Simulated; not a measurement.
# TiNi: a trial structure relaxed

Where does TiNi go from the start given, structure reported for this formula (P2_1/m, No. 11)?

Program: an electronic-structure code. Level of theory: DFT PBE, scalar-relativistic, plane waves, PAW. These are calculated values, not measurements.

**Experimental background.**

The values concern the monoclinic martensite of NiTi. The cell comes from Rietveld refinement of synchrotron X-ray data taken at 100 K on gas-atomized Ni50.1Ti49.9 powder: the monoclinic angle β is 97.58°, and the edges measure 4.6543 Å along c, 4.1152 Å along b (the unique axis) and 2.8804 Å along a [1]. The refinement included 0.8% Ti₂Ni; a further broad feature could be fitted almost equally well as R phase or as orthorhombic B19, and its significance was left unclear [1]. The last digits of the cell are therefore a poor test of a calculation.

For the electric field gradient at Ti, a lineshape fit to the wide-line spectrum of the same composition at 4 K gives ⁴⁷ν_Q = 775 kHz and η = 0.60 [1]. An earlier report, quoted there, has 750 kHz with the same η [1]. Here ν_Q = 3eQV_zz/[2I(2I−1)h] with I = 5/2, so it must be multiplied by 20/3 to give eQV_zz/h. The comparison is one of magnitude, since such a spectrum does not fix the sign of V_zz.

The Ti shift from the 4 K fit is 2820 ppm relative to liquid TiCl₄, against an earlier 2700 ppm, converted to the same standard [1]. It combines Knight and chemical shifts, so a computed spin contribution alone is not comparable. The two results differ by 120 ppm.

Sources

[1] "NMR study of Ni50+xTi50-x Strain-Glass" (2023, arXiv:2307.15312)

The runs below aren't set against these values.

### 1 The system as given

The structure is monoclinic, space group P2_1/m (No. 11). The conventional cell has a = 2.884 Å, b = 4.110 Å, c = 4.665 Å, α = 90.00°, β = 98.10°, γ = 90.00°. Ti (site symmetry m) is surrounded by 7 Ni at 2.47 to 2.72 Å. Ni (site symmetry m) has 7 Ti at 2.47 to 2.72 Å and 2 Ni at 2.59 Å as nearest neighbours.

As a file:

```xyz
4
Lattice="2.8840 0.0000 0.0000 0.0000 4.1100 0.0000 -0.6573 0.0000 4.6185" Properties=species:S:1:pos:R:3 pbc="T T T"
Ti    0.7843    3.0825    3.3853
Ti    1.4424    1.0275    1.2331
Ni   -0.0137    3.0825    0.7851
Ni    2.2404    1.0275    3.8333
```

### 2 Quick check of gap, pressure and forces

File input.yaml:

```yaml
crystal:
  lattice:
    - [2.8840018728, 0.0, 0.0]
    - [0.0, 4.11, 0.0]
    - [-0.6573051904, 0.0, 4.618460229]
  atoms:
    - { symbol: Ti, position: [0.439, 0.75, 0.733] }
    - { symbol: Ti, position: [0.561, 0.25, 0.267] }
    - { symbol: Ni, position: [0.034, 0.75, 0.17], spin: 2.0 }
    - { symbol: Ni, position: [0.966, 0.25, 0.83], spin: 2.0 }
basis:
  ecutwfc: 420
kpoints:
  mp_grid: { grid: [6, 4, 4] }
hamiltonian:
  xc: pbe
scf:
  occupations: { method: gaussian, width: 0.1 }
  lower_state_search: "off"
output:
  forces: true
  stress: true
  eigenvalues: true
  populations: true
magnetization:
  spin_polarized: true
```

Command:

```sh
$ dft run input.yaml --threads 1 --pin off --max-ram 2560MiB --backend cpu --events-out ev --progress --plain --runs-dir out
```

Standard output, shortened:

```text
[...]
SCF converged after 19 iterations
Magnetization: -0.0000 μB (30.0000 up, 30.0000 down)
Absolute magnetization: 0.0000 μB (∫|ρ↑−ρ↓|, with the PAW one-centre terms)
Spin contamination: 0.0000 ħ² per cell (⟨S²⟩ above its minimum at these occupations)
Per-site moments (μB) at R_I (Å): [(-6.045985291849934e-7, 1.0200263911697032), (-6.045985291870663e-7, 1.0200263911697032), (-1.1240728213659936e-7, 1.0200263911697032), (-1.124072820509065e-7, 1.0200263911697032)]
Free energy (F): -16680.354362 eV
[...]
E sigma→0 (E₀):  -16680.351042 eV
Entropy (-TS):   -0.006640 eV (-1.660 meV/atom)
Fermi energy:    15.930131 eV
[...]
--- Forces (eV/Å), atoms counted from 1 ---
  atom   1  Ti    -0.15552638     0.00000000    -0.76812764
  atom   2  Ti     0.15552638     0.00000000     0.76812764
  atom   3  Ni     0.07434218     0.00000000     0.30916835
  atom   4  Ni    -0.07434218     0.00000000    -0.30916835
[...]
--- Stress (GPa, compression-positive) ---
        3.130867       0.000000       1.509600
        0.000000       1.782538       0.000000
        1.509600       0.000000       2.800985
  P = ⅓ Tr σ = 2.5715 GPa (25.715 kbar)
--- Band table (eV; the first three rows and the last of 84) ---
[...]
--- Löwdin populations: 4 sites ---
  site symbol       q [e]    m [muB]
     0     Ti     11.8580    -0.0000
     1     Ti     11.8580    -0.0000
     2     Ni     17.7854    -0.0000
     3     Ni     17.7854    -0.0000
  spilling = 0.011888 (of n_electrons = 60.000000)
```

Wall time 18 s (1 thread of Arm Neoverse V2, shared host); peak memory 0.41 GiB.

By site:

| atom | Löwdin electrons |
| --- | --- |
| Ti1 | 11.86 |
| Ti2 | 11.86 |
| Ni3 | 17.79 |
| Ni4 | 17.79 |

The Löwdin counts miss 0.71 of the 60 electrons, which the atomic orbitals do not span, so they are no charges.

Read-out: pressure 2.6 GPa, largest force 0.78 eV/Å, gap on this mesh none (metal). Stress or forces are large, so a loose relaxation on a coarse mesh comes first.

### 3 A loose first relaxation

input.yaml, as its differences from that of step 2:

```diff
@@ -8,4 +8,4 @@
     - { symbol: Ti, position: [0.561, 0.25, 0.267] }
-    - { symbol: Ni, position: [0.034, 0.75, 0.17], spin: 2.0 }
-    - { symbol: Ni, position: [0.966, 0.25, 0.83], spin: 2.0 }
+    - { symbol: Ni, position: [0.034, 0.75, 0.17] }
+    - { symbol: Ni, position: [0.966, 0.25, 0.83] }
 basis:
@@ -23,4 +23,6 @@
   eigenvalues: true
-  populations: true
-magnetization:
-  spin_polarized: true
+relax:
+  adjacent_minimum: "off"
+  f_tol: 0.04
+  max_steps: 70
+  cell: { stress_tol: 0.4 }
```

Command:

```sh
$ dft run input.yaml --threads 1 --pin off --max-ram 2560MiB --backend cpu --events-out ev --progress --plain --runs-dir out
```

Standard output:

```text
Warning: RAYON_NUM_THREADS=1 ignored (pool sized by the plan → 1); use --threads N
Engine: dft, aarch64-unknown-linux-gnu
Pseudopotentials: kind: paw
Pseudopotential: Ti, paw, valence charge 12, recommended cutoff 420 eV (normal), Ti.paw
Pseudopotential: Ni, paw, valence charge 18, recommended cutoff 420 eV (normal), Ni.paw
Functional definition: PBE
  parameter kappa = 0.804
  parameter beta = 0.06672455060314922
  exchange = pbe_x(kappa = kappa, mu = beta*pi^2/3)
  correlation = pbe_c(beta = beta)
Crystal: 4 atoms, lattice volume = 54.744 Å³
Basis set: ecut = 420 eV, 1059 PW (Γ), exchange–correlation on 40×60×64 points (8 copies of the dense FFT grid, shifted against one another)
Bands: 36, of which v1, the nominal top of the filled ones, is band 30 counted from 1 (29 counted from 0)
Symmetry: 4 space group operations
Space group: P21/m (ITA 11), of the structure as read, at distance tolerance 3.8e-5 Å
k-points: 42 of 96
Non-local potential: Ti, projectors of the file, l = 0: 3, l = 1: 2, l = 2: 3, l = 3: 1
Non-local potential: Ni, projectors of the file, l = 0: 3, l = 1: 2, l = 2: 3, l = 3: 1
PAW form: soft (Blöchl's): semilocal exchange-correlation on the pseudo side does not see the compensation charge
PAW one-centre angular grid: Ti, 590 points (default); XC on 64 Gauss nodes
PAW one-centre angular grid: Ni, 590 points (default); XC on 64 Gauss nodes
Initial density: superposition of atomic densities (neutral atoms: chi_scale 0, normalization atom), corrected by the library's trained network
Initial wavefunctions: pseudopotential atomic-orbital guess
Functional: x = pbe(κ = 0.804, μ = 0.2195149727645171), c = pbe(β = 0.06672455060314922)
SCF iter   1: F=—  HF=-16680.358278 eV  |F-HF|=—  |Δ(HF+E_count)|=         —  Δρ=7.22e-3  dr2=2.09e-2  ethr=1.77e-3  ⟨swp⟩=3.4  Hψ=4586  notcnv=0
preconditioner: auto → Kerker (q_TF=auto, 2.770 Å⁻¹)  [metal: Δε(μ)=0.033 eV  Ē_g=3.760 eV  σ=0.100 eV  W_gap=0.18  n_scr=20 (ndim 8)  ℏωp=26.6 eV  f_vac=0.000  D(μ)=1.26/eV (n_scr^D=4)]
SCF iter   2: F=—  HF=-16680.355228 eV  |F-HF|=—  |Δ(HF+E_count)|=   3.05e-3  Δρ=3.85e-3  dr2=7.15e-3  ethr=3.48e-5  ⟨swp⟩=1.8  Hψ=2028  notcnv=0
SCF iter   3: F=—  HF=-16680.354357 eV  |F-HF|=—  |Δ(HF+E_count)|=   8.71e-4  Δρ=6.91e-4  dr2=3.71e-4  ethr=1.19e-5  ⟨swp⟩=2.2  Hψ=2107  notcnv=0
SCF iter   4: F=—  HF=-16680.354329 eV  |F-HF|=—  |Δ(HF+E_count)|=   2.74e-5  Δρ=1.74e-4  dr2=2.29e-5  ethr=6.18e-7  ⟨swp⟩=2.2  Hψ=2282  notcnv=0
SCF iter   5: F=—  HF=-16680.354363 eV  |F-HF|=—  |Δ(HF+E_count)|=   3.33e-5  Δρ=1.56e-4  dr2=7.65e-6  ethr=3.82e-8  ⟨swp⟩=2.0  Hψ=2276  notcnv=0
SCF iter   6: F=—  HF=-16680.354362 eV  |F-HF|=—  |Δ(HF+E_count)|=   7.91e-7  Δρ=2.75e-5  dr2=4.41e-7  ethr=1.27e-8  ⟨swp⟩=2.0  Hψ=2016  notcnv=0
SCF iter   7: F=-16680.354362 eV  HF=-16680.354362 eV  |F-HF|=2.76e-8  |Δ(HF+E_count)|=   6.01e-8  Δρ=8.14e-6  dr2=3.79e-8  ethr=1.67e-10  ⟨swp⟩=6.0  Hψ=6306  notcnv=0
SCF 1 converged in 7 iterations: F = -16680.354362 eV  dr2 = 3.79e-8
relax step   1: F+E_penalty+E_count = -16680.35436169 eV  Δ(F+E_penalty+E_count) = +0.000e0 eV  max|allowed force component| = 7.680e-1 eV/Å  Δτ_max = 0.0000 Å  P = +2.571 GPa  Ω = 54.744 Å³  (7 SCF iters, dr2 threshold 1.00e-7 eV, accepted)
Crystal: 4 atoms, lattice volume = 54.405 Å³
Basis set: ecut = 420 eV, 1055 PW (Γ), exchange–correlation on 40×60×64 points (8 copies of the dense FFT grid, shifted against one another)
Initial density: handed on by an earlier stage of this run
Initial wavefunctions: those handed on with the density
iter 1 solved again at ethr=2.36e-4 eV; its pass at ethr=3.10e-3 eV (dr2=1.41e-1 eV) is discarded
SCF iter   1: F=—  HF=-16680.422138 eV  |F-HF|=—  |Δ(HF+E_count)|=         —  Δρ=1.31e-2  dr2=1.49e-1  ethr=2.36e-4  ⟨swp⟩=1.4  Hψ=7075  notcnv=0
preconditioner: auto → Kerker (q_TF=auto, 2.773 Å⁻¹)  [metal: Δε(μ)=0.064 eV  Ē_g=3.658 eV  σ=0.100 eV  W_gap=0.35  n_scr=20 (ndim 8)  ℏωp=26.6 eV  f_vac=0.000  D(μ)=1.73/eV (n_scr^D=10)]
SCF iter   2: F=—  HF=-16680.409431 eV  |F-HF|=—  |Δ(HF+E_count)|=   1.27e-2  Δρ=5.92e-3  dr2=4.83e-2  ethr=2.36e-4  ⟨swp⟩=1.0  Hψ=1512  notcnv=0
SCF iter   3: F=—  HF=-16680.400827 eV  |F-HF|=—  |Δ(HF+E_count)|=   8.60e-3  Δρ=3.10e-3  dr2=6.53e-3  ethr=8.05e-5  ⟨swp⟩=2.0  Hψ=2062  notcnv=0
SCF iter   4: F=—  HF=-16680.399746 eV  |F-HF|=—  |Δ(HF+E_count)|=   1.08e-3  Δρ=9.76e-4  dr2=4.24e-4  ethr=1.09e-5  ⟨swp⟩=2.0  Hψ=2064  notcnv=0
SCF iter   5: F=—  HF=-16680.399683 eV  |F-HF|=—  |Δ(HF+E_count)|=   6.31e-5  Δρ=2.05e-4  dr2=2.58e-5  ethr=7.06e-7  ⟨swp⟩=2.3  Hψ=2239  notcnv=0
SCF iter   6: F=—  HF=-16680.399690 eV  |F-HF|=—  |Δ(HF+E_count)|=   7.02e-6  Δρ=5.69e-5  dr2=1.89e-6  ethr=4.31e-8  ⟨swp⟩=2.0  Hψ=2265  notcnv=0
SCF iter   7: F=-16680.399689 eV  HF=-16680.399690 eV  |F-HF|=1.67e-7  |Δ(HF+E_count)|=   2.89e-7  Δρ=1.85e-5  dr2=1.55e-7  ethr=6.67e-10  ⟨swp⟩=6.6  Hψ=6661  notcnv=0
SCF 2 converged in 7 iterations: F = -16680.399689 eV  dr2 = 1.55e-7
relax step   2: F+E_penalty+E_count = -16680.39968935 eV  Δ(F+E_penalty+E_count) = -4.533e-2 eV  max|allowed force component| = 2.924e-1 eV/Å  Δτ_max = 0.0663 Å  P = +1.658 GPa  Ω = 54.405 Å³  energy of the carried Pulay correction = +7.352e-5 eV  (7 SCF iters, dr2 threshold 4.00e-7 eV, accepted)
Crystal: 4 atoms, lattice volume = 54.956 Å³
Basis set: ecut = 420 eV, 1063 PW (Γ), exchange–correlation on 40×60×64 points (8 copies of the dense FFT grid, shifted against one another)
iter 1 solved again at ethr=8.98e-6 eV; its pass at ethr=3.10e-3 eV (dr2=5.39e-3 eV) is discarded
SCF iter   1: F=—  HF=-16680.415516 eV  |F-HF|=—  |Δ(HF+E_count)|=         —  Δρ=3.67e-3  dr2=4.95e-3  ethr=8.98e-6  ⟨swp⟩=1.9  Hψ=6876  notcnv=0
preconditioner: auto → Kerker (q_TF=auto, 2.769 Å⁻¹)  [metal: Δε(μ)=0.042 eV  Ē_g=3.677 eV  σ=0.100 eV  W_gap=0.23  n_scr=20 (ndim 8)  ℏωp=26.5 eV  f_vac=0.000  D(μ)=1.65/eV (n_scr^D=10)]
SCF iter   2: F=—  HF=-16680.415140 eV  |F-HF|=—  |Δ(HF+E_count)|=   3.76e-4  Δρ=1.35e-3  dr2=7.76e-4  ethr=8.25e-6  ⟨swp⟩=1.0  Hψ=1514  notcnv=0
SCF iter   3: F=—  HF=-16680.415068 eV  |F-HF|=—  |Δ(HF+E_count)|=   7.18e-5  Δρ=5.33e-4  dr2=1.62e-4  ethr=1.29e-6  ⟨swp⟩=2.3  Hψ=2230  notcnv=0
SCF iter   4: F=—  HF=-16680.415101 eV  |F-HF|=—  |Δ(HF+E_count)|=   3.36e-5  Δρ=2.27e-4  dr2=3.18e-5  ethr=2.69e-7  ⟨swp⟩=2.0  Hψ=2015  notcnv=0
SCF iter   5: F=—  HF=-16680.415098 eV  |F-HF|=—  |Δ(HF+E_count)|=   3.73e-6  Δρ=3.99e-5  dr2=1.29e-6  ethr=5.31e-8  ⟨swp⟩=2.2  Hψ=1967  notcnv=0
SCF iter   6: F=-16680.415097 eV  HF=-16680.415097 eV  |F-HF|=5.27e-8  |Δ(HF+E_count)|=   1.96e-7  Δρ=1.31e-5  dr2=1.09e-7  ethr=6.67e-10  ⟨swp⟩=5.0  Hψ=6366  notcnv=0
SCF 3 converged in 6 iterations: F = -16680.415097 eV  dr2 = 1.09e-7
relax step   3: F+E_penalty+E_count = -16680.41509741 eV  Δ(F+E_penalty+E_count) = -1.541e-2 eV  max|allowed force component| = 1.565e-1 eV/Å  Δτ_max = 0.0222 Å  P = +0.036 GPa  Ω = 54.956 Å³  energy of the carried Pulay correction = -4.593e-5 eV  (6 SCF iters, dr2 threshold 4.00e-7 eV, accepted)
[... 11 lines left out ...]
relax step   4: F+E_penalty+E_count = -16680.41920857 eV  Δ(F+E_penalty+E_count) = -4.111e-3 eV  max|allowed force component| = 1.152e-1 eV/Å  Δτ_max = 0.0367 Å  P = +0.815 GPa  Ω = 54.695 Å³  energy of the carried Pulay correction = +1.053e-5 eV  (6 SCF iters, dr2 threshold 4.00e-7 eV, accepted)
[... 10 lines left out ...]
relax step   5: F+E_penalty+E_count = -16680.42507342 eV  Δ(F+E_penalty+E_count) = -5.865e-3 eV  max|allowed force component| = 3.781e-2 eV/Å  Δτ_max = 0.0185 Å  P = +0.268 GPa  Ω = 54.905 Å³  energy of the carried Pulay correction = -3.491e-5 eV  (6 SCF iters, dr2 threshold 4.00e-7 eV, accepted)
[... 11 lines left out ...]
relax step   6: F+E_penalty+E_count = -16680.42672363 eV  Δ(F+E_penalty+E_count) = -1.650e-3 eV  max|allowed force component| = 1.388e-2 eV/Å  Δτ_max = 0.0140 Å  P = +0.169 GPa  Ω = 55.007 Å³  energy of the carried Pulay correction = -5.690e-5 eV  (6 SCF iters, dr2 threshold 4.00e-7 eV, accepted)
[... 12 lines left out ...]
relax step   7: F+E_penalty+E_count = -16680.42753894 eV  Δ(F+E_penalty+E_count) = -8.153e-4 eV  max|allowed force component| = 2.151e-2 eV/Å  Δτ_max = 0.0182 Å  P = +0.041 GPa  Ω = 55.159 Å³  energy of the carried Pulay correction = -8.944e-5 eV  (6 SCF iters, dr2 threshold 4.00e-7 eV, accepted)
Initial wavefunctions: pseudopotential atomic-orbital guess (no wavefunctions were taken with the density)
iter 1 solved again at ethr=2.79e-8 eV; its pass at ethr=3.10e-3 eV (dr2=1.68e-5 eV) is discarded
SCF iter   1: F=—  HF=-16680.427252 eV  |F-HF|=—  |Δ(HF+E_count)|=         —  Δρ=4.73e-4  dr2=2.68e-6  ethr=2.79e-8  ⟨swp⟩=3.1  Hψ=9127  notcnv=0
preconditioner: auto → Kerker (q_TF=auto, 2.767 Å⁻¹)  [metal: Δε(μ)=0.063 eV  Ē_g=3.683 eV  σ=0.100 eV  W_gap=0.33  n_scr=20 (ndim 8)  ℏωp=26.5 eV  f_vac=0.000  D(μ)=2.12/eV (n_scr^D=12)]
SCF iter   2: F=—  HF=-16680.427534 eV  |F-HF|=—  |Δ(HF+E_count)|=   2.82e-4  Δρ=2.42e-4  dr2=8.49e-7  ethr=4.47e-9  ⟨swp⟩=1.0  Hψ=1512  notcnv=0
SCF iter   3: F=—  HF=-16680.427617 eV  |F-HF|=—  |Δ(HF+E_count)|=   8.33e-5  Δρ=2.27e-5  dr2=1.16e-7  ethr=1.41e-9  ⟨swp⟩=2.3  Hψ=2200  notcnv=0
iter 4 did not close the SCF: its close was put off for the readings that it lacked (scf_convergence_deferred on its scf_iter line)
SCF iter   4: F=-16680.427617 eV  HF=-16680.427617 eV  |F-HF|=2.91e-10  |Δ(HF+E_count)|=   2.01e-7  Δρ=2.21e-6  dr2=1.72e-9  ethr=1.94e-10  ⟨swp⟩=2.0  Hψ=2023  notcnv=0
iter 5 did not close the SCF: its close was put off for the readings that it lacked (scf_convergence_deferred on its scf_iter line)
SCF iter   5: F=-16680.427617 eV  HF=-16680.427617 eV  |F-HF|=8.00e-11  |Δ(HF+E_count)|=  4.66e-10  Δρ=1.52e-6  dr2=9.16e-10  ethr=2.86e-12  ⟨swp⟩=2.0  Hψ=2644  notcnv=0
SCF iter   6: F=-16680.427617 eV  HF=-16680.427617 eV  |F-HF|=2.91e-11  |Δ(HF+E_count)|=  5.28e-10  Δρ=2.27e-7  dr2=2.79e-11  ethr=1.53e-12  ⟨swp⟩=2.1  Hψ=4479  notcnv=0
SCF 8 converged in 6 iterations: F = -16680.427617 eV  dr2 = 2.79e-11
relax step   8: F+E_penalty+E_count = -16680.42761720 eV  Δ(F+E_penalty+E_count) = -7.826e-5 eV  max|allowed force component| = 2.154e-2 eV/Å  Δτ_max = 0.0000 Å  P = +0.050 GPa  Ω = 55.159 Å³  stress off target by 1.68e-1 GPa  SCF on the basis re-selected at this cell (its energy is not comparable with the rows above)  (6 SCF iters)
basis re-selected at this cell: Δ(F+E_penalty+E_count) = -7.826e-5 eV, ΔP = +0.009 GPa vs the last step (what re-selecting the basis moved, of the pressure what is left beyond the Pulay correction that the steps carried, after the strain that the cell walked since its last selection, with what the two solves' SCF thresholds leave and, on support functions, any second-order correction that the steps lacked; it is no measure of the basis error at this ecutwfc). This SCF's stress stands 1.68e-1 GPa from its target on what of the cell is left free (relax.cell.stress_tol is 4.00e-1 GPa) and its largest allowed force component is 2.15e-2 eV/Å (relax.f_tol is 4.00e-2 eV/Å): within both
SCF converged after 6 iterations
Free energy (F): -16680.427617 eV
Harris-Foulkes:  -16680.427617 eV  (|F-HF|=2.91e-11)
Internal energy: -16680.417021 eV  (E = F + TS)
E sigma→0 (E₀):  -16680.422319 eV
Entropy (-TS):   -0.010596 eV (-2.649 meV/atom)
Fermi energy:    15.769564 eV
--- Per-component energies (eV) ---
  E_band       = -933.809865
  E_kinetic    = 1111.301976
  E_local      = -9552.038595  (includes V_loc(G=0)·N_el)
  E_nonlocal   = 1278.749149
  E_hartree    = 4038.834485
  E_xc         = -366.642095
  E_vxc        = -465.375063  (∫ρ·V_xc dr)
  E_paw        = -5349.751650  (= ΣΔE_a)
  E_vpaw       = -1384.116991  (= ΣTr[D̂ρ^β])
  E_aug_tail   = 0.001212  (compensation charges beyond the density's cutoff)
  E_ewald      = -7840.871505
  E_smearing   = -0.010596  (= −TS)
  E_closure    = 0.000000  (closes the sum)
  Σ components = -16680.427617   (vs F -16680.427617, Δ=0.00e0)
--- Forces (eV/Å), atoms counted from 1 ---
  atom   1  Ti     0.00370612    -0.00000000     0.00367436
  atom   2  Ti    -0.00370612     0.00000000    -0.00367436
  atom   3  Ni    -0.00165362     0.00000000     0.02153578
  atom   4  Ni     0.00165362    -0.00000000    -0.02153578
  max |Σ_I F_I| component: 3.47e-18 eV/Å
--- Stress (GPa, compression-positive) ---
        0.075177      -0.000000      -0.130122
       -0.000000       0.087505       0.000000
       -0.130122       0.000000      -0.013981
  P = ⅓ Tr σ = 0.0496 GPa (0.496 kbar)
--- Band table (eV; the first three rows and the last of 42) ---
  k-point 0: bands = ["-87.7895", "-87.7825", "-48.2580", "-48.2120", "-48.1725", "-48.1473", "-48.1194", "-48.1132", "-41.3297", "-41.2908", "-17.6498", "-17.6182", "-17.5047", "-17.4429", "-17.4210", "-17.4095", "8.1210", "11.6987", "11.9825", "12.1383", "12.2455", "13.2079", "13.5808", "13.6477", "13.7810", "14.1128", "14.2078", "14.2384", "15.2532", "15.9663", "16.1357", "16.1678", "17.2168", "17.6738", "17.7290", "18.0821"]
  k-point 1: bands = ["-87.7895", "-87.7825", "-48.2580", "-48.2121", "-48.1724", "-48.1478", "-48.1195", "-48.1132", "-41.3255", "-41.2941", "-17.6369", "-17.5986", "-17.5181", "-17.4683", "-17.4235", "-17.4072", "8.5907", "11.4139", "11.9675", "12.2137", "12.3362", "13.1812", "13.2887", "13.6364", "13.8026", "13.9638", "14.0090", "14.1846", "15.1174", "15.9286", "16.0633", "16.2348", "16.5273", "17.6940", "17.7192", "17.9661"]
  k-point 2: bands = ["-87.7895", "-87.7825", "-48.2579", "-48.2122", "-48.1723", "-48.1482", "-48.1195", "-48.1132", "-41.3202", "-41.2987", "-17.6200", "-17.5647", "-17.5353", "-17.5084", "-17.4248", "-17.4056", "9.5342", "10.3503", "12.0659", "12.3198", "12.6422", "13.0626", "13.1547", "13.5627", "13.5850", "13.8263", "14.0026", "14.1012", "15.0445", "15.8969", "15.9432", "16.3066", "16.3700", "17.2026", "17.7786", "18.0880"]
  k-point 41: bands = ["-87.7849", "-87.7849", "-48.2391", "-48.2391", "-48.1541", "-48.1541", "-48.1333", "-48.1333", "-41.2710", "-41.2710", "-17.7645", "-17.7645", "-17.5933", "-17.5933", "-17.4378", "-17.4378", "11.6450", "11.6450", "12.0784", "12.0784", "13.0827", "13.0827", "13.2201", "13.2201", "14.2091", "14.2091", "14.9924", "14.9924", "15.7830", "15.7830", "16.0904", "16.0904", "16.3779", "16.3779", "18.0376", "18.0376"]
--- Relaxed structure (7 steps of the walk, 7 accepted, 1 SCFs on fresh bases) ---
  F+E_penalty+E_count = -16680.42761720 eV   max|allowed force component| = 2.154e-2 eV/Å   (the final SCF, on the basis selected at the relaxed cell)
  cell:  # Å, volume = 55.1587 Å³
    - [2.920612945468647, 0.0, -0.055940555822860595]
    - [0.0, 4.043584970714068, 0.0]
    - [-0.755232963266892, 0.0, 4.685077405329606]
  atoms:
    - { symbol: Ti, position: [0.400995282421841, 0.75, 0.7166261000181057] }
    - { symbol: Ti, position: [0.5990047175781591, 0.24999999999999997, 0.2833738999818942] }
    - { symbol: Ni, position: [0.05349371336156589, 0.75, 0.17112774960678395] }
    - { symbol: Ni, position: [0.9465062866384344, 0.24999999999999997, 0.828872250393216] }
```

It took 33 s on 1 thread of Arm Neoverse V2, shared host; peak memory 0.38 GiB.

Step by step:

```csv
step,energy from step 1 (eV/cell),largest force component (eV/Å),pressure (GPa),volume (Å³)
1,0.0000,0.7680,2.57,54.74
2,-0.0453,0.2924,1.66,54.40
3,-0.0607,0.1565,0.04,54.96
4,-0.0648,0.1152,0.81,54.70
5,-0.0707,0.0378,0.27,54.91
6,-0.0724,0.0139,0.17,55.01
7,-0.0732,0.0215,0.04,55.16
8,-0.0733,0.0215,0.05,55.16
```

Step 1 is the start. Step 8 repeats the geometry before it on a plane-wave basis chosen anew for that cell, so its energy need not be comparable with the rows above.

|  | before | after | change |
| --- | --- | --- | --- |
| a (Å) | 2.884 | 2.921 | +1.3 % |
| b (Å) | 4.110 | 4.044 | -1.6 % |
| c (Å) | 4.665 | 4.746 | +1.7 % |
| β (°) | 98.10 | 100.25 | +2.2 % |
| volume (Å³/atom) | 13.69 | 13.79 | +0.8 % |
| shortest distance (Å) | 2.473 | 2.527 | +2.2 % |
| space group (0.01 Å) | P2_1/m | P2_1/m | same |

Forces and stress were held to the start's 4 operations: a distortion of lower symmetry was not tested.

(Continued in part 2 of 2.)
